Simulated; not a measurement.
**C2H7AlO3: one molecule under many settings**

Aim: run C2H7AlO3 under a spread of inputs, and see what each costs and gives.

Method: the settings change from run to run; program: unnamed code, Gaussian basis.

## (1) The geometry

An earlier PBE0-D4 in a triple-zeta def2 set relaxation fixed the geometry.

SMILES `C[O][Al]([OH])[O]C`, 13 atoms, charge 0, spin multiplicity 1.

Atoms are counted from 1 here; the program's logs count them from 0.

Bond lengths: C1–O2 1.394 Å, C1–H7 1.096 Å, C1–H8 1.097 Å, C1–H9 1.095 Å, O2–Al3 1.680 Å, Al3–O4 1.687 Å, Al3–O5 1.673 Å, O4–H10 0.956 Å, O5–C6 1.392 Å, C6–H11 1.097 Å, C6–H12 1.095 Å, C6–H13 1.096 Å. Angles: O2–C1–H7 110.4°, O2–C1–H8 112.8°, O2–C1–H9 110.0°, H7–C1–H8 107.9°, H7–C1–H9 107.8°, H8–C1–H9 107.8°, C1–O2–Al3 138.6°, O2–Al3–O4 118.7°, O2–Al3–O5 124.6°, O4–Al3–O5 116.7°, Al3–O4–H10 120.7°, Al3–O5–C6 140.0°, O5–C6–H11 112.9°, O5–C6–H12 110.0°, O5–C6–H13 110.4°, H11–C6–H12 107.8°, H11–C6–H13 107.9°, H12–C6–H13 107.8°.

## (2) B2PLYP/def2-SVPD

This run has charge +1, multiplicity 2.

in.yaml reads:

```yaml
crystal:
  periodic: [false, false, false]
  atoms:
    - {symbol: C, position_ang: [0.385855, -0.959190, 1.832406]}
    - {symbol: O, position_ang: [1.102810, -0.059250, 1.044734]}
    - {symbol: Al, position_ang: [0.909193, 0.787814, -0.393384]}
    - {symbol: O, position_ang: [2.138755, 1.830585, -0.891843]}
    - {symbol: O, position_ang: [-0.431667, 0.676962, -1.387544]}
    - {symbol: C, position_ang: [-1.638718, -0.011324, -1.476766]}
    - {symbol: H, position_ang: [0.867130, -1.943364, 1.822874]}
    - {symbol: H, position_ang: [-0.650049, -1.088092, 1.495269]}
    - {symbol: H, position_ang: [0.358496, -0.610000, 2.870065]}
    - {symbol: H, position_ang: [2.927572, 1.942777, -0.364241]}
    - {symbol: H, position_ang: [-1.736780, -0.800246, -0.720545]}
    - {symbol: H, position_ang: [-1.731184, -0.479684, -2.462397]}
    - {symbol: H, position_ang: [-2.481013, 0.678310, -1.353830]}
basis:
  gaussian: {orbitals: def2-SVPD}
total_charge: 1
magnetization: {spin_polarized: true, initial_magnetization: 1}
hamiltonian: {xc: {name: B2PLYP}}
output: {forces: true}
```

Launch:

```
$ dft run in.yaml --threads 4 --pin off --events-out ev --progress --plain --max-ram 11315MiB
```

Log (excerpt; [...] marks lines left out):

```text
Functional definition: B2PLYP
  name "B2PLYP"
  cite "Grimme, J. Chem. Phys. 124, 034108 (2006) doi:10.1063/1.2148954"
  cite "Becke, Phys. Rev. A 38, 3098 (1988) doi:10.1103/PhysRevA.38.3098"
  cite "Lee, Yang & Parr, Phys. Rev. B 37, 785 (1988) doi:10.1103/PhysRevB.37.785"
[...]
1834 factors; integrals over basis functions are off by at most 1.1e-3 eV
[...]
mean field -14892.87958688 eV, -547.3032300615 hartree, gradient 2.5e-6 eV, S^2 0.777009; 8 other end points of the search recorded, 0 dependent functions left out
10 core orbitals not correlated: weight in the atoms' cores, before any rotation towards them, 1.000 or more for the frozen orbitals, at most 0.000 for the correlated occupied ones
reference -14892.87978202 eV, -547.3032372327 hartree; 18, 17 occupied and 161, 162 virtual orbitals, 1834 factors
second order -31.38530012 eV of doubles, -0.00000000 eV of singles
[...]
Total energy: -14901.35381305 eV, -547.6146521292 hartree
Atom 0 at     0.385855    -0.959190     1.832406 Å, force     1.862141    -0.730638     0.651577 eV/Å
Atom 1 at     1.102810    -0.059250     1.044734 Å, force    -1.484486    -1.735610     1.486125 eV/Å
Atom 2 at     0.909193     0.787814    -0.393384 Å, force     1.521233     2.593784    -2.237736 eV/Å
Atom 3 at     2.138755     1.830585    -0.891843 Å, force    -0.394618    -0.375144     0.272458 eV/Å
Atom 4 at    -0.431667     0.676962    -1.387544 Å, force    -0.730549    -1.128884     0.619208 eV/Å
Atom 5 at    -1.638718    -0.011324    -1.476766 Å, force    -0.317836     0.856722    -1.514440 eV/Å
Atom 6 at     0.867130    -1.943364     1.822874 Å, force    -0.015169    -0.057275    -0.226844 eV/Å
Atom 7 at    -0.650049    -1.088092     1.495269 Å, force    -0.678227     0.394000    -0.362846 eV/Å
Atom 8 at     0.358496    -0.610000     2.870065 Å, force    -0.361304     0.441356     0.227412 eV/Å
Atom 9 at     2.927572     1.942777    -0.364241 Å, force     0.501504     0.300121    -0.003753 eV/Å
Atom 10 at    -1.736780    -0.800246    -0.720545 Å, force     0.034902    -0.366742     0.594150 eV/Å
Atom 11 at    -1.731184    -0.479684    -2.462397 Å, force     0.167685    -0.290221     0.049985 eV/Å
Atom 12 at    -2.481013     0.678310    -1.353830 Å, force    -0.105277     0.098531     0.444705 eV/Å
Dipole moment:    -0.413808    -0.732153     0.846826 e Å
```

It took 81 s on 4 threads of Arm Neoverse V2, shared host; peak memory 1.1 GiB.

Largest force 3.748 eV/Å, ⟨S²⟩ 0.777.

## (3) wB97X-V/def2-TZVPD

This run has charge -1, multiplicity 2, atoms shaken by 0.08 Å, a point charge of 2.00 e beside it.

in.yaml reads:

```yaml
crystal:
  periodic: [false, false, false]
  atoms:
    - {symbol: C, position_ang: [0.381894, -1.090374, 1.833229]}
    - {symbol: O, position_ang: [1.136997, -0.110772, 1.013629]}
    - {symbol: Al, position_ang: [0.949794, 0.743655, -0.387572]}
    - {symbol: O, position_ang: [2.008890, 1.876203, -0.832675]}
    - {symbol: O, position_ang: [-0.333994, 0.569494, -1.393070]}
    - {symbol: C, position_ang: [-1.642807, -0.103671, -1.514888]}
    - {symbol: H, position_ang: [0.867549, -2.008413, 1.907937]}
    - {symbol: H, position_ang: [-0.463273, -1.177488, 1.504869]}
    - {symbol: H, position_ang: [0.358979, -0.730007, 3.005920]}
    - {symbol: H, position_ang: [2.859460, 1.907214, -0.220513]}
    - {symbol: H, position_ang: [-1.715522, -0.852479, -0.658268]}
    - {symbol: H, position_ang: [-1.684637, -0.425037, -2.324091]}
    - {symbol: H, position_ang: [-2.453826, 0.716992, -1.313185]}
basis:
  gaussian: {orbitals: def2-TZVPD, point_charges: [{charge: 2.00, position_ang: [6.544, 0.836, -0.274]}]}
total_charge: -1
magnetization: {spin_polarized: true, initial_magnetization: 1}
hamiltonian: {xc: {name: wB97X-V}}
output: {forces: true}
```

Launched as before.

Log (excerpt; [...] marks lines left out):

```text
Functional definition: wB97X-V
  name "wB97X-V"
  cite "Mardirossian & Head-Gordon, Phys. Chem. Chem. Phys. 16, 9904 (2014) doi:10.1039/C3CP54374A"
  cite "Becke, J. Chem. Phys. 107, 8554 (1997) doi:10.1063/1.475007"
  cite "Vydrov & Van Voorhis, J. Chem. Phys. 133, 244103 (2010) doi:10.1063/1.3521275"
[...]
      + integral(e_c_pw_opposite_spin*poly(b97_u_opposite, cos0, cos1)) + vv10(b, c)
1530 factors; their error is unknown
579 factors; integrals over basis functions are off by at most 1.6e-5 eV
[...]
a density is far from that of the atoms, so the factors are made again for it
2194 factors; integrals over basis functions are off by at most 1.3e-3 eV
610 factors; integrals over basis functions are off by at most 1.5e-5 eV
mean field -14936.58151732 eV, -548.9092463830 hartree, gradient 2.7e-5 eV, S^2 0.750105; 0 other end points of the search recorded, 0 dependent functions left out
[...]
Atom 3 at     2.008890     1.876203    -0.832675 Å, force     5.313695     2.069041     1.520809 eV/Å
Atom 4 at    -0.333994     0.569494    -1.393070 Å, force    -2.014301    -0.748921    -0.167981 eV/Å
Atom 5 at    -1.642807    -0.103671    -1.514888 Å, force     1.664103     7.465587    15.445840 eV/Å
Atom 6 at     0.867549    -2.008413     1.907937 Å, force     1.150032    -1.681664    -0.389205 eV/Å
Atom 7 at    -0.463273    -1.177488     1.504869 Å, force    -9.724282    -0.767751    -3.458129 eV/Å
Atom 8 at     0.358979    -0.730007     3.005920 Å, force    -0.152355    -0.483654    -2.980903 eV/Å
Atom 9 at     2.859460     1.907214    -0.220513 Å, force    -2.748057     0.089861    -1.953374 eV/Å
Atom 10 at    -1.715522    -0.852479    -0.658268 Å, force    -0.086908     0.636254    -1.401111 eV/Å
Atom 11 at    -1.684637    -0.425037    -2.324091 Å, force    -1.072299    -5.525544   -13.264797 eV/Å
Atom 12 at    -2.453826     0.716992    -1.313185 Å, force     1.213462    -1.603851    -0.568431 eV/Å
Dipole moment:    -4.407346    -1.086344     0.261130 e Å
```

It took 49 s on 4 threads of Arm Neoverse V2, shared host; peak memory 1.9 GiB.

Largest force 17.236 eV/Å, ⟨S²⟩ 0.750.

## (4) RPA/ANO-RCC-VTZP

This run has charge +1, multiplicity 2, the search for lower states set to full.

in.yaml reads:

```yaml
crystal:
  periodic: [false, false, false]
  atoms:
    - {symbol: C, position_ang: [0.385855, -0.959190, 1.832406]}
    - {symbol: O, position_ang: [1.102810, -0.059250, 1.044734]}
    - {symbol: Al, position_ang: [0.909193, 0.787814, -0.393384]}
    - {symbol: O, position_ang: [2.138755, 1.830585, -0.891843]}
    - {symbol: O, position_ang: [-0.431667, 0.676962, -1.387544]}
    - {symbol: C, position_ang: [-1.638718, -0.011324, -1.476766]}
    - {symbol: H, position_ang: [0.867130, -1.943364, 1.822874]}
    - {symbol: H, position_ang: [-0.650049, -1.088092, 1.495269]}
    - {symbol: H, position_ang: [0.358496, -0.610000, 2.870065]}
    - {symbol: H, position_ang: [2.927572, 1.942777, -0.364241]}
    - {symbol: H, position_ang: [-1.736780, -0.800246, -0.720545]}
    - {symbol: H, position_ang: [-1.731184, -0.479684, -2.462397]}
    - {symbol: H, position_ang: [-2.481013, 0.678310, -1.353830]}
basis:
  gaussian: {orbitals: ANO-RCC-VTZP}
total_charge: 1
magnetization: {spin_polarized: true, initial_magnetization: 1}
hamiltonian: {xc: {name: PBE}}
correlation: {method: rpa}
scf: {lower_state_search: full}
```

Launched as before.

Log (excerpt; [...] marks lines left out):

```text
Functional definition: PBE
  name "PBE"
  cite "Perdew, Burke & Ernzerhof, Phys. Rev. Lett. 77, 3865 (1996) doi:10.1103/PhysRevLett.77.3865"
  parent pbe
[...]
1660 factors; integrals over basis functions are off by at most 1.2e-3 eV
[...]
mean field -14928.61437743 eV, -548.6164593925 hartree, gradient 5.6e-6 eV, S^2 0.752428; 21 other end points of the search recorded, 0 dependent functions left out
10 core orbitals not correlated: weight in the atoms' cores, before any rotation towards them, 1.000 or more for the frozen orbitals, at most 0.000 for the correlated occupied ones
reference -14878.44856545 eV, -546.7728998057 hartree; 18, 17 occupied and 254, 255 virtual orbitals, 1660 factors
Total energy: -14928.61916849 eV, -548.6166354606 hartree
Relativity: scalar
```

Wall time 2.8 min (4 threads of Arm Neoverse V2, shared host); peak memory 1.5 GiB.

⟨S²⟩ 0.752.

## (5) BLYP/def2-TZVPD

Set apart from the defaults: unrestricted orbitals, atoms shaken by 0.08 Å, D3(BJ) dispersion, high accuracy.

in.yaml reads:

```yaml
crystal:
  periodic: [false, false, false]
  atoms:
    - {symbol: C, position_ang: [0.466117, -0.813468, 1.835868]}
    - {symbol: O, position_ang: [1.142610, 0.090860, 1.057428]}
    - {symbol: Al, position_ang: [0.884645, 0.774904, -0.238755]}
    - {symbol: O, position_ang: [2.118113, 1.828978, -0.900040]}
    - {symbol: O, position_ang: [-0.412872, 0.667692, -1.394052]}
    - {symbol: C, position_ang: [-1.608946, -0.102672, -1.538775]}
    - {symbol: H, position_ang: [0.826972, -1.916293, 1.727557]}
    - {symbol: H, position_ang: [-0.865951, -1.191702, 1.531346]}
    - {symbol: H, position_ang: [0.327409, -0.525614, 2.883569]}
    - {symbol: H, position_ang: [2.841194, 1.847987, -0.458842]}
    - {symbol: H, position_ang: [-1.788673, -0.692451, -0.714864]}
    - {symbol: H, position_ang: [-1.748726, -0.471551, -2.368631]}
    - {symbol: H, position_ang: [-2.553456, 0.592427, -1.424738]}
basis:
  gaussian: {orbitals: def2-TZVPD}
magnetization: {spin_polarized: true, initial_magnetization: 0}
hamiltonian: {xc: {name: BLYP}, dispersion: d3bj}
accuracy: high
```

Same command.

Log:

```text
Functional definition: BLYP
  name "BLYP"
  cite "Becke, Phys. Rev. A 38, 3098 (1988) doi:10.1103/PhysRevA.38.3098"
  cite "Lee, Yang & Parr, Phys. Rev. B 37, 785 (1988) doi:10.1103/PhysRevB.37.785"
  parameter beta = 0.0042
  parameter a = 0.04918
  parameter b = 0.132
  parameter c = 0.2533
  parameter d = 0.349
  exchange = b88_x(beta = beta)
  correlation = lyp_c(a = a, b = b, c = c, d = d)
4953 factors; integrals over basis functions are off by at most 2.5e-8 eV
mean field evaluation 1: about -14900.8287 eV, gradient 8.8e1 eV
mean field evaluation 2: about -14711.9424 eV, gradient 2.0e2 eV
mean field evaluation 4: about -14925.5523 eV, gradient 2.8e1 eV
mean field evaluation 8: about -14928.3532 eV, gradient 4.7e-1 eV
mean field evaluation 16: about -14928.3524 eV, gradient 2.0e-4 eV
mean field -14928.35236817 eV, -548.6068307296 hartree, gradient 4.0e-8 eV, S^2 0.000000; 0 other end points of the search recorded, 0 dependent functions left out
reference -14928.35243882 eV, -548.6068333260 hartree; 28, 28 occupied and 272, 272 virtual orbitals, 4953 factors
Total energy: -14928.82678622 eV, -548.6242652712 hartree
```

Wall time 28 s (4 threads of Arm Neoverse V2, shared host); peak memory 2.8 GiB.

⟨S²⟩ 0.000.

(Continued in part 2 of 2.)
